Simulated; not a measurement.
# In: relaxing cell and atoms and phonons, part 2 of 2

The task, for In: 2 runs in a chain (relaxing cell and atoms and phonons).

DFT PBEsol, scalar-relativistic, plane waves, PAW.

## 3. Phonons: mesh 34×34×34

It takes the final geometry of step 2.

Contents of input.yaml:

```yaml
crystal:
  lattice:
    - [-1.6731637747, 1.6731637747, 2.2840777691]
    - [1.6731637747, -1.6731637747, 2.2840777691]
    - [1.6731637747, 1.6731637747, -2.2840777691]
  atoms:
    - { symbol: In, position: [0.0, 0.0, 0.0] }
scf:
  occupations: { method: gaussian, width: 0.2 }
output: {}
kpoints:
  mp_grid: { grid: [34, 34, 34] }
hamiltonian:
  xc: pbesol
phonons:
  thermal_expansion: {}
  temperatures: { t_max: 450.0, t_step: 10.0 }
  method: dfpt
  qmesh: [4, 4, 4]
```

Started as:

```bash
dft run input.yaml --threads 16 --pin off --max-ram 61440MiB --backend cpu --events-out ev --progress --plain --runs-dir out
```

What it wrote:

```text
Warning: the 34x34x34 k mesh does not hold 56 of the 64 requested q, among them q = (0, 0, 0.25) of phonons.qmesh (the mesh's divisions times q: (0, 0, 8.5)), which it misses, and the deck smears. If the converged state has partly filled bands (fractional occupations, or a band filled at one k or k + q and empty at another: a metal; a gapped crystal whose smearing reaches a band edge, as Fermi-Dirac does for a gap under about twenty widths; or one whose k mesh leaves the Fermi level beyond a band edge at some k + q) the run will refuse this, after the SCF or at the pair pass of the first q whose k + q partners show such bands. For such a state the DFPT dynamical matrix is right only where every k + q is again a mesh point; elsewhere the standard formula can be wrong by tens of per cent, either way, and no printed residual shows it. A denser mesh that still misses q, a wider smearing or a smaller q is no way out. Set kpoints.mp_grid.grid to [32, 32, 32] or [36, 36, 36] (the nearest of its shape that hold every requested q), or request only what the mesh holds: a phonons.qmesh that divides it on every axis, and phonons.qpoints at whole multiples of one over its divisions, as fractions or to nine digits, the zone centre as exact zeros. A gapped crystal also runs, where the solve resolves each spin channel's highest filled band from its lowest empty one, once each channel fills one whole number of bands, its own, at every k and k + q: narrow scf.occupations.width, sample the band edges or, without spin polarisation, set scf.occupations.method: fixed. (Under kpoints.mp_grid.kspacing, state the divisions in grid instead.)
Warning: the 34x34x34 k mesh does not hold 56 of the 64 requested q, among them q = (0, 0, 0.25) of phonons.qmesh (the mesh's divisions times q: (0, 0, 8.5)), which it misses. Where each spin channel of the converged state fills one whole number of bands, its own, at every k and k + q (a gapped crystal under scf.occupations.method: fixed, without spin polarisation, is such a state), the run solves such a q all the same, unless at one of those points the solve does not resolve a channel's highest filled band from its lowest empty one, which the run refuses. Under fixed, such a level at k + q alone can be filled evenly and the q solved. (A deck that smears also gets another warning, for the case where the state has partly filled bands and the run refuses instead; the finer mesh named there holds every requested q in both cases.) The frequencies at such a q can be far from converged at a cutoff and a k mesh at which those at every q on the mesh look sound, and no residual printed for that q shows it. By this code's own reading, close to the zone centre a longitudinal mode feels the field of what the charges at that q miss their sum rule by, which dies only as the k mesh converges (phonons.dielectric: true does not show it: what its charges miss the rule by is not the k mesh's). Close to the zone centre an acoustic frequency is small, so that the error which scf.convergence.dr2_threshold leaves can be large beside it, whatever the k mesh. On a coarse k mesh these two do not account for the whole error. At q on the mesh, agreement between cutoffs or with finite displacements says nothing of such a q. Set kpoints.mp_grid.grid to [36, 36, 36] (the nearest finer one of its shape that holds every requested q; a coarser one that holds them is less converged in the k mesh), or request only what the mesh holds: a phonons.qmesh that divides it on every axis, and phonons.qpoints at whole multiples of one over its divisions, as fractions or to nine digits, the zone centre as exact zeros. Or, where the run solves it, keep q and converge basis.ecutwfc and the k mesh at this q itself; a dispersion between mesh points is phonons.qpath's, interpolated from a phonons.qmesh that the k mesh holds. (Under kpoints.mp_grid.kspacing, state the divisions in grid instead.) On the mesh or off it, a q close to the zone centre keeps the error that scf.convergence.dr2_threshold leaves: see that key's entry in the input reference.
Warning: RAYON_NUM_THREADS=16 ignored (pool sized by the plan → 16); use --threads N
Engine: dft, x86_64-unknown-linux-gnu
Pseudopotentials: kind: paw
Pseudopotential: In, paw, valence charge 13, recommended cutoff 420 eV (normal), In.paw
Functional definition: PBEsol
  exchange = pbesol_x
  correlation = pbesol_c
Crystal: 1 atoms, lattice volume = 25.577 Å³
Basis set: ecut = 487.2 eV, 621 PW (Γ), exchange–correlation on 48×48×48 points (8 copies of the dense FFT grid, shifted against one another)
Bands: 11, of which v1, the nominal top of the filled ones, is band 7 counted from 1 (6 counted from 0)
Symmetry: 16 space group operations
Space group: I4/mmm (ITA 139), of the structure as read, at distance tolerance 2.9e-5 Å
k-points: 2844 of 39304
Non-local potential: In, projectors of the file, l = 0: 2, l = 1: 2, l = 2: 2, l = 3: 2
PAW form: soft (Blöchl's): semilocal exchange-correlation on the pseudo side does not see the compensation charge
PAW frozen core: In, regenerated for the run's functional, and the local potential with it (the file was generated under x = pbe(κ = 0.804, μ = 0.2195149727645171), c = pbe(β = 0.06672455060314922))
PAW one-centre angular grid: In, 590 points (default); XC on 64 Gauss nodes
Initial density: superposition of atomic densities (neutral atoms: chi_scale 0, normalization atom), corrected by the library's trained network
Initial wavefunctions: pseudopotential atomic-orbital guess
Functional: x = pbesol(κ = 0.804, μ = 0.12345679012345678), c = pbesol(β = 0.046)
SCF iter   1: F=—  HF=-5525.414802 eV  |F-HF|=—  |Δ(HF+E_count)|=         —  Δρ=3.30e-3  dr2=2.56e-3  ethr=1.77e-3  ⟨swp⟩=5.0  Hψ=178538  notcnv=0
preconditioner: auto → none  [metal: Δε(μ)=0.008 eV  Ē_g=19.713 eV  σ=0.200 eV  W_gap=0.02  n_scr=8 (ndim 8)  ℏωp=26.5 eV  f_vac=0.000  D(μ)=0.45/eV (n_scr^D=0)  sad-step TF]
SCF iter   2: F=—  HF=-5525.413027 eV  |F-HF|=—  |Δ(HF+E_count)|=   1.78e-3  Δρ=1.25e-3  dr2=4.87e-4  ethr=1.97e-5  ⟨swp⟩=2.2  Hψ=69766  notcnv=0  defer=1
SCF iter   3: F=—  HF=-5525.412826 eV  |F-HF|=—  |Δ(HF+E_count)|=   2.00e-4  Δρ=3.34e-4  dr2=1.47e-5  ethr=3.75e-6  ⟨swp⟩=2.0  Hψ=48318  notcnv=0  defer=2
SCF iter   4: F=—  HF=-5525.412823 eV  |F-HF|=—  |Δ(HF+E_count)|=   2.89e-6  Δρ=6.48e-5  dr2=7.79e-7  ethr=1.13e-7  ⟨swp⟩=2.0  Hψ=45433  notcnv=0  defer=2
SCF iter   5: F=—  HF=-5525.412822 eV  |F-HF|=—  |Δ(HF+E_count)|=   1.04e-6  Δρ=3.98e-6  dr2=3.19e-9  ethr=5.99e-9  ⟨swp⟩=2.0  Hψ=48321  notcnv=0  defer=2
SCF iter   6: F=—  HF=-5525.412822 eV  |F-HF|=—  |Δ(HF+E_count)|=   2.88e-9  Δρ=1.73e-6  dr2=3.80e-10  ethr=2.45e-11  ⟨swp⟩=2.6  Hψ=49346  notcnv=0  defer=2
SCF iter   7: F=-5525.412822 eV  HF=-5525.412822 eV  |F-HF|=2.73e-12  |Δ(HF+E_count)|=  1.17e-10  Δρ=1.37e-7  dr2=2.41e-12  ethr=1.00e-12  ⟨swp⟩=5.0  Hψ=133149  notcnv=0
SCF 1 converged in 7 iterations: F = -5525.412822 eV  dr2 = 2.41e-12
relax step   1: F+E_penalty+E_count = -5525.41282227 eV  Δ(F+E_penalty+E_count) = +0.000e0 eV  max|allowed force component| = 0.000e0 eV/Å  Δτ_max = 0.0000 Å  (7 SCF iters, accepted)
NSCF: frozen V_eff on 2844 k-points
the band table was solved once a step of the walk had ended and its energy, with any forces and stress, was formed, with the checks that follow a solve (219367 applications of the Hamiltonian). They found nothing against the state; the energy, forces and stress were not computed again (output.eigenvalues in the input reference)
SCF converged after 7 iterations
Free energy (F): -5525.412822 eV
Harris-Foulkes:  -5525.412822 eV  (|F-HF|=2.73e-12)
Internal energy: -5525.403796 eV  (E = F + TS)
E sigma→0 (E₀):  -5525.408309 eV
Entropy (-TS):   -0.009026 eV (-9.026 meV/atom)
Fermi energy:    10.417824 eV
--- Per-component energies (eV) ---
  E_band       = -20.975270
  E_kinetic    = 241.971688
  E_local      = -1062.005379  (includes V_loc(G=0)·N_el)
  E_nonlocal   = 367.280065
  E_hartree    = 415.493376
  E_xc         = -214.270367
  E_vxc        = -100.695378  (∫ρ·V_xc dr)
  E_paw        = -4081.333103  (= ΣΔE_a)
  E_vpaw       = -298.512979  (= ΣTr[D̂ρ^β])
  E_aug_tail   = 0.000009  (compensation charges beyond the density's cutoff)
  E_ewald      = -1192.775987
  E_core_change = 0.235902  (= ΣΔE_core)
  E_smearing   = -0.009026  (= −TS)
  E_closure    = -0.000000  (closes the sum)
  Σ components = -5525.412822   (vs F -5525.412822, Δ=0.00e0)
--- Forces (eV/Å), atoms counted from 1 ---
  atom   1  In    -0.00000000     0.00000000    -0.00000000
  max |Σ_I F_I| component: 3.94e-31 eV/Å
--- Stress (GPa, compression-positive) ---
        0.001563      -0.000000       0.000000
       -0.000000       0.001563       0.000000
       -0.000000      -0.000000      -0.023782
  P = ⅓ Tr σ = -0.0069 GPa (-0.069 kbar)
--- Band table (eV; the first three rows and the last of 2844) ---
  k-point 0: bands = ["-4.1872", "-4.1872", "-4.1380", "-4.0116", "-3.9622", "0.6875", "21.1071", "21.2014", "21.2014", "21.9770", "24.5709"]
  k-point 1: bands = ["-4.1891", "-4.1838", "-4.1353", "-4.0126", "-3.9620", "0.7125", "20.9270", "21.0200", "21.1069", "21.8579", "24.7335"]
  k-point 2: bands = ["-4.1948", "-4.1739", "-4.1274", "-4.0161", "-3.9609", "0.7878", "20.4801", "20.5721", "20.8462", "21.5654", "25.1565"]
  k-point 2843: bands = ["-4.3945", "-4.3124", "-3.8333", "-3.7730", "-3.7730", "8.3648", "8.7691", "14.1503", "14.1503", "17.5160", "17.8095"]
── thermal expansion: 5 new cells, 5 in all ──
thermal expansion: relaxation of cell 2
thermal expansion: relaxation of cell 3
thermal expansion: relaxation of cell 4
thermal expansion: relaxation of cell 5
── thermal expansion: 3 new cells, 8 in all ──
thermal expansion: relaxation of cell 6
thermal expansion: lower-state search of cell 6
thermal expansion: electrons of cell 6
thermal expansion: phonons of cell 6
--- Relaxed structure (1 steps of the walk, 1 accepted, 0 SCFs on fresh bases) ---
  F+E_penalty+E_count = -5525.41282227 eV   max|allowed force component| = 0.000e0 eV/Å
  atoms:
    - { symbol: In, position: [0.0, 0.0, 0.0] }
--- Thermal expansion: 8 cells in 2 rounds, 0 GPa ---
  no lower state was reached at cell 6
  not told: phonons.thermal_expansion: the phonons of cell 6: the 34x34x34 k mesh cannot serve 56 of the 64 requested q, among them q = (0, 0, 0.25) of phonons.qmesh (the mesh's divisions times q: (0, 0, 8.5)), which it misses, and this state has partly filled bands (fractional occupations, or a band filled at one k or k + q and empty at another: a metal; a gapped crystal whose smearing reaches a band edge, as Fermi-Dirac does for a gap under about twenty widths; or one whose k mesh leaves the Fermi level beyond a band edge at some k + q). For such a state the DFPT dynamical matrix is right only where every k + q is again a mesh point; elsewhere the standard formula can be wrong by tens of per cent, either way, and no printed residual shows it. A denser mesh that still misses q, a wider smearing or a smaller q is no way out. Set kpoints.mp_grid.grid to [32, 32, 32] or [36, 36, 36] (the nearest of its shape that hold every requested q), or request only what the mesh holds: a phonons.qmesh that divides it on every axis, and phonons.qpoints at whole multiples of one over its divisions, as fractions or to nine digits, the zone centre as exact zeros. A gapped crystal also runs, where the solve resolves each spin channel's highest filled band from its lowest empty one, once each channel fills one whole number of bands, its own, at every k and k + q: narrow scf.occupations.width, sample the band edges or, without spin polarisation, set scf.occupations.method: fixed. The first partly filled band found here: occupation 0.004882, not within 1.0e-4 of 0 or 2, at (channel 0, k = (0, 0, 0.411765), band 6; k in fractional coordinates). (under checkpoint.write the finished calculations of the cells are kept, for this input alone)
Error: phonons.thermal_expansion: the phonons of cell 6: the 34x34x34 k mesh cannot serve 56 of the 64 requested q, among them q = (0, 0, 0.25) of phonons.qmesh (the mesh's divisions times q: (0, 0, 8.5)), which it misses, and this state has partly filled bands (fractional occupations, or a band filled at one k or k + q and empty at another: a metal; a gapped crystal whose smearing reaches a band edge, as Fermi-Dirac does for a gap under about twenty widths; or one whose k mesh leaves the Fermi level beyond a band edge at some k + q). For such a state the DFPT dynamical matrix is right only where every k + q is again a mesh point; elsewhere the standard formula can be wrong by tens of per cent, either way, and no printed residual shows it. A denser mesh that still misses q, a wider smearing or a smaller q is no way out. Set kpoints.mp_grid.grid to [32, 32, 32] or [36, 36, 36] (the nearest of its shape that hold every requested q), or request only what the mesh holds: a phonons.qmesh that divides it on every axis, and phonons.qpoints at whole multiples of one over its divisions, as fractions or to nine digits, the zone centre as exact zeros. A gapped crystal also runs, where the solve resolves each spin channel's highest filled band from its lowest empty one, once each channel fills one whole number of bands, its own, at every k and k + q: narrow scf.occupations.width, sample the band edges or, without spin polarisation, set scf.occupations.method: fixed. The first partly filled band found here: occupation 0.004882, not within 1.0e-4 of 0 or 2, at (channel 0, k = (0, 0, 0.411765), band 6; k in fractional coordinates). (under checkpoint.write the finished calculations of the cells are kept, for this input alone)
```

It took 8.2 min on 16 threads of AMD EPYC (Zen 3), shared host; peak memory 6.4 GiB.

The run ended with an error.

## 4. The runs side by side

This closing draws on all 2 parts.

```
step  volume (Å³/atom)  pressure (GPa)  energy (eV)  gap on the mesh (eV)     time
   2             25.58             0.0    -5525.408                  0.00  2.3 min
```

| quantity | value |
| --- | --- |
| relaxed cell, step 2 (conventional) | a = 3.346 Å, b = 3.346 Å, c = 4.568 Å, α = 90.00°, β = 90.00°, γ = 90.00° |

In words: The values hold for the settings typed; their convergence was not tested in this session.
